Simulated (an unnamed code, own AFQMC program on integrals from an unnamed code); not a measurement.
# The arsenic atom (quartet): quantum Monte Carlo beside coupled cluster, cc-pVQZ

Aim: compute the arsenic atom (quartet) with auxiliary-field quantum Monte Carlo on the same integrals as coupled cluster, and set the energies side by side.

Computed with the unnamed code, Gaussian basis, and an in-house AFQMC program on its integrals; all values are calculated. Level: cc-pVQZ, frozen cores.

To be run: Full CI; PBE (unrestricted); r2SCAN (unrestricted); CCSD(T) on UHF; PBE0 (unrestricted); B3LYP (unrestricted); wB97M-V (unrestricted); B2PLYP (unrestricted); Full CI; Full CI (sextet); CCSDT(Q) on UHF; Phaseless AFQMC, CISD trial on UHF; Phaseless AFQMC, single-determinant trial on UHF; Free-projection AFQMC, CISD trial on UHF.

## Step 1: The atom

A free atom, in its lowest state of this spin that the program finds. No spin-orbit coupling is included. The filled d shell of As may be among the frozen orbitals whatever the setting's name suggests; the logs give the count.

1 atom, charge 0, spin multiplicity 4.

## Step 2: Full CI

Contents of in.yaml:

```yaml
crystal:
  periodic: [false, false, false]
  atoms:
    - {symbol: As, position_ang: [0.000000, 0.000000, 0.000000]}
basis:
  gaussian: {orbitals: cc-pVQZ}
magnetization: {spin_polarized: false, initial_magnetization: 3}
correlation: {method: fci, electrons: outside_noble_gas}
```

Run with:

```
$ dft run in.yaml --threads 1 --pin off --events-out ev --progress --plain --max-ram 16896MiB --backend cuda --devices 0, --max-vram 18GiB
```

Log:

```text
Functional definition: HF
  name "HF"
  cite "Fock, Z. Phys. 61, 126 (1930) doi:10.1007/BF01340294"
  parent pbe
  exchange = exact_x
  correlation = 0
646 factors; integrals over basis functions are off by at most 3.5e-8 eV
mean field evaluation 1: about -60796.3904 eV, gradient 4.2e0 eV
mean field evaluation 2: about -60796.3905 eV, gradient 4.2e0 eV
mean field evaluation 4: about -60796.7225 eV, gradient 7.6e-1 eV
mean field evaluation 8: about -60796.7247 eV, gradient 9.6e-5 eV
mean field -60796.72465932 eV, -2234.2384217300 hartree, gradient 3.8e-6 eV, S^2 3.750000; 0 other end points of the search recorded, 0 dependent functions left out
mean field evaluation 16: about -60796.7543 eV, gradient 5.3e-1 eV
14 core orbitals not correlated: weight in the atoms' cores, before any rotation towards them, 1.000 or more for the frozen orbitals, at most 0.000 for the correlated occupied ones
reference -60796.72465932 eV, -2234.2384217300 hartree; 4, 1 occupied and 50, 53 virtual orbitals, 646 factors
state -60799.27863527 eV, -2234.3322786151 hartree
Total energy: -60799.27863527 eV, -2234.3322786151 hartree
```

Run time: 2.8 min. Hardware: 1 × NVIDIA H100 80GB HBM3 with 1 thread of AMD EPYC 7R13 (Zen 3), shared host; peak host memory 1.6 GiB.

From the report: 2,138,146 determinants, symmetry Au.

## Step 3: PBE (unrestricted)

Contents of in.yaml:

```yaml
crystal:
  periodic: [false, false, false]
  atoms:
    - {symbol: As, position_ang: [0.000000, 0.000000, 0.000000]}
basis:
  gaussian: {orbitals: cc-pVQZ}
magnetization: {spin_polarized: true, initial_magnetization: 3}
hamiltonian: {xc: {name: PBE}}
output: {orbitals: {seedname: orbitals}}
```

Run with:

```
$ dft run in.yaml --threads 1 --pin off --events-out ev --progress --plain --max-ram 5632MiB --backend cpu
```

Log:

```text
Functional definition: PBE
  name "PBE"
  cite "Perdew, Burke & Ernzerhof, Phys. Rev. Lett. 77, 3865 (1996) doi:10.1103/PhysRevLett.77.3865"
  parent pbe
  parameter kappa = 0.804
  parameter beta = 0.06672455060314922
  exchange = pbe_x(kappa = kappa, mu = beta*pi^2/3)
  correlation = pbe_c(beta = beta)
417 factors; their error is unknown
mean field evaluation 1: about -60831.3425 eV, gradient 7.5e0 eV
mean field evaluation 2: about -60831.4369 eV, gradient 5.1e0 eV
mean field evaluation 4: about -60831.4747 eV, gradient 6.0e-2 eV
mean field evaluation 8: about -60831.4634 eV, gradient 3.2e-5 eV
mean field -60831.46342719 eV, -2235.5150479025 hartree, gradient 3.2e-5 eV, S^2 3.750622; 0 other end points of the search recorded, 0 dependent functions left out
reference -60831.46345538 eV, -2235.5150489382 hartree; 18, 15 occupied and 50, 53 virtual orbitals, 417 factors
Total energy: -60831.46345538 eV, -2235.5150489382 hartree
```

It took 0.58 s on 1 thread of AMD EPYC 7R13 (Zen 3), shared host; peak memory 1.6 GiB.

From the report: ⟨S²⟩ of the determinant 3.751 (pure quartet: 3.75).

## Step 4: r2SCAN (unrestricted)

Changes to in.yaml since step 3:

```diff
@@ -7,3 +7,2 @@
 magnetization: {spin_polarized: true, initial_magnetization: 3}
-hamiltonian: {xc: {name: PBE}}
-output: {orbitals: {seedname: orbitals}}
+hamiltonian: {xc: {name: r2SCAN}}
```

Launched as before.

Log:

```text
Functional definition: r2SCAN
  name "r2SCAN"
  cite "Furness, Kaplan, Ning, Perdew & Sun, J. Phys. Chem. Lett. 11, 8208 (2020) doi:10.1021/acs.jpclett.0c02405"
  cite "Furness, Kaplan, Ning, Perdew & Sun, J. Phys. Chem. Lett. 11, 9248 (2020) doi:10.1021/acs.jpclett.0c03077"
  parent r2scan
  parameter k0 = 0.174
  parameter k1 = 0.065
  parameter a1 = 4.9479
  exchange = r2scan_x(k0 = k0, k1 = k1, a1 = a1)
  correlation = r2scan_c
417 factors; their error is unknown
mean field evaluation 1: about -60840.3481 eV, gradient 4.9e0 eV
mean field evaluation 2: about -60840.4235 eV, gradient 2.0e0 eV
mean field evaluation 4: about -60840.4317 eV, gradient 1.6e-1 eV
mean field evaluation 8: about -60840.4199 eV, gradient 9.9e-5 eV
mean field -60840.41985764 eV, -2235.8441906506 hartree, gradient 7.7e-6 eV, S^2 3.750724; 0 other end points of the search recorded, 0 dependent functions left out
reference -60840.41986850 eV, -2235.8441910498 hartree; 18, 15 occupied and 50, 53 virtual orbitals, 417 factors
Total energy: -60840.41986850 eV, -2235.8441910498 hartree
```

Wall time 1.1 s (1 thread of AMD EPYC 7R13 (Zen 3), shared host); peak memory 1.6 GiB.

From the report: ⟨S²⟩ of the determinant 3.751 (pure quartet: 3.75).

## Step 5: CCSD(T) on UHF

Changes to in.yaml since step 4:

```diff
@@ -7,2 +7,2 @@
 magnetization: {spin_polarized: true, initial_magnetization: 3}
-hamiltonian: {xc: {name: r2SCAN}}
+correlation: {method: ccsd_t, electrons: outside_noble_gas, hamiltonian_folder: ham}
```

Run with:

```
$ dft run in.yaml --threads 1 --pin off --events-out ev --progress --plain --max-ram 16896MiB --backend cuda --devices 0, --max-vram 18GiB
```

Log, shortened:

```text
Functional definition: HF
  name "HF"
  cite "Fock, Z. Phys. 61, 126 (1930) doi:10.1007/BF01340294"
  parent pbe
[...]
432 factors; integrals over basis functions are off by at most 9.5e-5 eV
[...]
mean field -60796.75561707 eV, -2234.2395594063 hartree, gradient 9.2e-6 eV, S^2 3.751097; 0 other end points of the search recorded, 0 dependent functions left out
14 core orbitals not correlated: weight in the atoms' cores, before any rotation towards them, 1.000 or more for the frozen orbitals, at most 0.000 for the correlated occupied ones
reference -60796.75561707 eV, -2234.2395594063 hartree; 4, 1 occupied and 50, 53 virtual orbitals, 432 factors
second order -2.08542588 eV of doubles, -0.00000000 eV of singles
cycle   1  -2.35615818 eV  change   -2.7e-1 eV  update   3.6e-2
[...]
cycle   7  -2.43105123 eV  change   -3.6e-8 eV  update   4.5e-6
perturbative correction -0.09229217 eV, -0.0033916746 hartree
Total energy: -60799.27896046 eV, -2234.3322905656 hartree
```

It took 2 s on 1 × NVIDIA H100 80GB HBM3 with 1 thread of AMD EPYC 7R13 (Zen 3), shared host; peak host memory 1.6 GiB.

From the report: ⟨S²⟩ of the determinant 3.751 (pure quartet: 3.75); correlation -2.5233 eV; T1 0.004; largest double amplitude 0.05.

This run also writes the integrals to the folder ham.

## Step 6: PBE0 (unrestricted)

Contents of in.yaml:

```yaml
crystal:
  periodic: [false, false, false]
  atoms:
    - {symbol: As, position_ang: [0.000000, 0.000000, 0.000000]}
basis:
  gaussian: {orbitals: cc-pVQZ}
magnetization: {spin_polarized: true, initial_magnetization: 3}
hamiltonian: {xc: {name: PBE0}}
output: {orbitals: {seedname: orbitals}}
```

Run with:

```
$ dft run in.yaml --threads 1 --pin off --events-out ev --progress --plain --max-ram 5632MiB --backend cpu
```

Log:

```text
Functional definition: PBE0
  name "PBE0"
  cite "Adamo & Barone, J. Chem. Phys. 110, 6158 (1999) doi:10.1063/1.478522"
  cite "Perdew, Burke & Ernzerhof, Phys. Rev. Lett. 77, 3865 (1996) doi:10.1103/PhysRevLett.77.3865"
  parent pbe
  parameter a = 0.25
  parameter kappa = 0.804
  parameter beta = 0.06672455060314922
  exchange = (1 - a)*pbe_x(kappa = kappa, mu = beta*pi^2/3) + a*exact_x
  correlation = pbe_c(beta = beta)
475 factors; their error is unknown
mean field evaluation 1: about -60832.9824 eV, gradient 4.2e0 eV
mean field evaluation 2: about -60833.0301 eV, gradient 1.7e0 eV
mean field evaluation 4: about -60833.0348 eV, gradient 9.5e-2 eV
mean field evaluation 8: about -60833.3365 eV, gradient 3.0e-4 eV
mean field -60833.33654549 eV, -2235.5838837303 hartree, gradient 1.3e-5 eV, S^2 3.750638; 0 other end points of the search recorded, 0 dependent functions left out
reference -60833.33656611 eV, -2235.5838844880 hartree; 18, 15 occupied and 50, 53 virtual orbitals, 475 factors
Total energy: -60833.33656611 eV, -2235.5838844880 hartree
```

Run time: 0.7 s. Hardware: 1 thread of AMD EPYC 7R13 (Zen 3), shared host; peak memory 1.6 GiB.

From the report: ⟨S²⟩ of the determinant 3.751 (pure quartet: 3.75).

## Step 7: B3LYP (unrestricted)

Changes to in.yaml since step 6:

```diff
@@ -7,3 +7,2 @@
 magnetization: {spin_polarized: true, initial_magnetization: 3}
-hamiltonian: {xc: {name: PBE0}}
-output: {orbitals: {seedname: orbitals}}
+hamiltonian: {xc: {name: B3LYP}}
```

Same command.

Log:

```text
Functional definition: B3LYP
  name "B3LYP"
  cite "Stephens, Devlin, Chabalowski & Frisch, J. Phys. Chem. 98, 11623 (1994) doi:10.1021/j100096a001"
  cite "Becke, Phys. Rev. A 38, 3098 (1988) doi:10.1103/PhysRevA.38.3098"
  cite "Lee, Yang & Parr, Phys. Rev. B 37, 785 (1988) doi:10.1103/PhysRevB.37.785"
  cite "Vosko, Wilk & Nusair, Can. J. Phys. 58, 1200 (1980) doi:10.1139/p80-159"
  parameter a0 = 0.2
  parameter ax = 0.72
  parameter ac = 0.81
  exchange = (1 - a0 - ax)*slater_x + ax*b88_x + a0*exact_x
  correlation = (1 - ac)*vwn_rpa_c + ac*lyp_c
475 factors; their error is unknown
mean field evaluation 1: about -60841.4567 eV, gradient 5.3e0 eV
mean field evaluation 2: about -60841.5215 eV, gradient 2.7e0 eV
mean field evaluation 4: about -60841.5323 eV, gradient 7.3e-2 eV
mean field evaluation 8: about -60841.7718 eV, gradient 3.9e-4 eV
mean field -60841.77179119 eV, -2235.8938732920 hartree, gradient 2.6e-5 eV, S^2 3.750508; 0 other end points of the search recorded, 0 dependent functions left out
reference -60841.77194161 eV, -2235.8938788200 hartree; 18, 15 occupied and 50, 53 virtual orbitals, 475 factors
Total energy: -60841.77194161 eV, -2235.8938788200 hartree
```

Wall time 0.67 s (1 thread of AMD EPYC 7R13 (Zen 3), shared host); peak memory 1.6 GiB.

From the report: ⟨S²⟩ of the determinant 3.751 (pure quartet: 3.75).

## Step 8: wB97M-V (unrestricted)

Changes to in.yaml since step 7:

```diff
@@ -7,2 +7,3 @@
 magnetization: {spin_polarized: true, initial_magnetization: 3}
-hamiltonian: {xc: {name: B3LYP}}
+hamiltonian: {xc: {name: wB97M-V}}
+output: {orbitals: {seedname: orbitals}}
```

Same command.

Log, shortened:

```text
Functional definition: wB97M-V
  name "wB97M-V"
  cite "Mardirossian & Head-Gordon, J. Chem. Phys. 144, 214110 (2016) doi:10.1063/1.4952647"
  cite "Becke, J. Chem. Phys. 107, 8554 (1997) doi:10.1063/1.475007"
  cite "Vydrov & Van Voorhis, J. Chem. Phys. 133, 244103 (2010) doi:10.1063/1.3521275"
  # Of w^i u^j: cxij and so on, Table III.
[...]
  gx(w, u) = 1 - cx + cx01*u + cx10*w
  gss(w, u) = css00 + css04*u^4 + css10*w + css20*w^2 + css43*w^4*u^3
  gos(w, u) = cos00 + cos10*w + (cos20 + cos21*u)*w^2 + (cos60 + cos61*u)*w^6
[...]
      + integral(e_c_pw_mod_opposite_spin*gos(b97_w_opposite, b97_u_opposite)) + vv10(b, c)
472 factors; their error is unknown
81 factors; integrals over basis functions are off by at most 1.4e-4 eV
[...]
mean field -60837.39235966 eV, -2235.7329321517 hartree, gradient 1.4e-5 eV, S^2 3.750613; 0 other end points of the search recorded, 0 dependent functions left out
reference -60837.39238500 eV, -2235.7329330832 hartree; 18, 15 occupied and 50, 53 virtual orbitals, 472 factors
Total energy: -60837.39238500 eV, -2235.7329330832 hartree
```

Run time: 2 s. Hardware: 1 thread of AMD EPYC 7R13 (Zen 3), shared host; peak memory 1.6 GiB.

From the report: ⟨S²⟩ of the determinant 3.751 (pure quartet: 3.75).

## Step 9: B2PLYP (unrestricted)

Contents of in.yaml:

```yaml
crystal:
  periodic: [false, false, false]
  atoms:
    - {symbol: As, position_ang: [0.000000, 0.000000, 0.000000]}
basis:
  gaussian: {orbitals: cc-pVQZ}
magnetization: {spin_polarized: true, initial_magnetization: 3}
hamiltonian: {xc: {name: B2PLYP}}
correlation: {electrons: outside_noble_gas}
```

Same command.

Log, shortened:

```text
Functional definition: B2PLYP
  name "B2PLYP"
  cite "Grimme, J. Chem. Phys. 124, 034108 (2006) doi:10.1063/1.2148954"
  cite "Becke, Phys. Rev. A 38, 3098 (1988) doi:10.1103/PhysRevA.38.3098"
  cite "Lee, Yang & Parr, Phys. Rev. B 37, 785 (1988) doi:10.1103/PhysRevB.37.785"
[...]
432 factors; integrals over basis functions are off by at most 9.5e-5 eV
[...]
mean field -60828.92340467 eV, -2235.4217037965 hartree, gradient 1.1e-6 eV, S^2 3.750648; 0 other end points of the search recorded, 0 dependent functions left out
14 core orbitals not correlated: weight in the atoms' cores, before any rotation towards them, 1.000 or more for the frozen orbitals, at most 0.000 for the correlated occupied ones
reference -60828.92349775 eV, -2235.4217072172 hartree; 4, 1 occupied and 50, 53 virtual orbitals, 432 factors
second order -2.53556601 eV of doubles, -0.00000000 eV of singles
Total energy: -60829.60810058 eV, -2235.4468659069 hartree
```

Run time: 1.1 s. Hardware: 1 thread of AMD EPYC 7R13 (Zen 3), shared host; peak memory 1.6 GiB.

From the report: ⟨S²⟩ of the determinant 3.751 (pure quartet: 3.75).

## Step 10: Full CI

Contents of in.yaml:

```yaml
hamiltonian:
  integrals:
    folder: ../ham
correlation: {method: fci}
```

Run with:

```
$ dft run in.yaml --threads 1 --pin off --events-out ev --progress --plain --max-ram 16896MiB --backend cuda --devices 0, --max-vram 18GiB
```

Log:

```text
Functional definition: HF
  name "HF"
  cite "Fock, Z. Phys. 61, 126 (1930) doi:10.1007/BF01340294"
  parent pbe
  exchange = exact_x
  correlation = 0
reference -60796.75561707 eV, -2234.2395594063 hartree; 4, 1 occupied and 50, 53 virtual orbitals, 432 factors
state -60799.29712525 eV, -2234.3329581094 hartree
Total energy: -60799.29712525 eV, -2234.3329581094 hartree
```

Wall time 18 min (1 × NVIDIA H100 80GB HBM3 with 1 thread of AMD EPYC 7R13 (Zen 3), shared host); peak host memory 1.6 GiB.

From the report: 2,138,146 determinants.

(Part 1 of 2 ends here.)
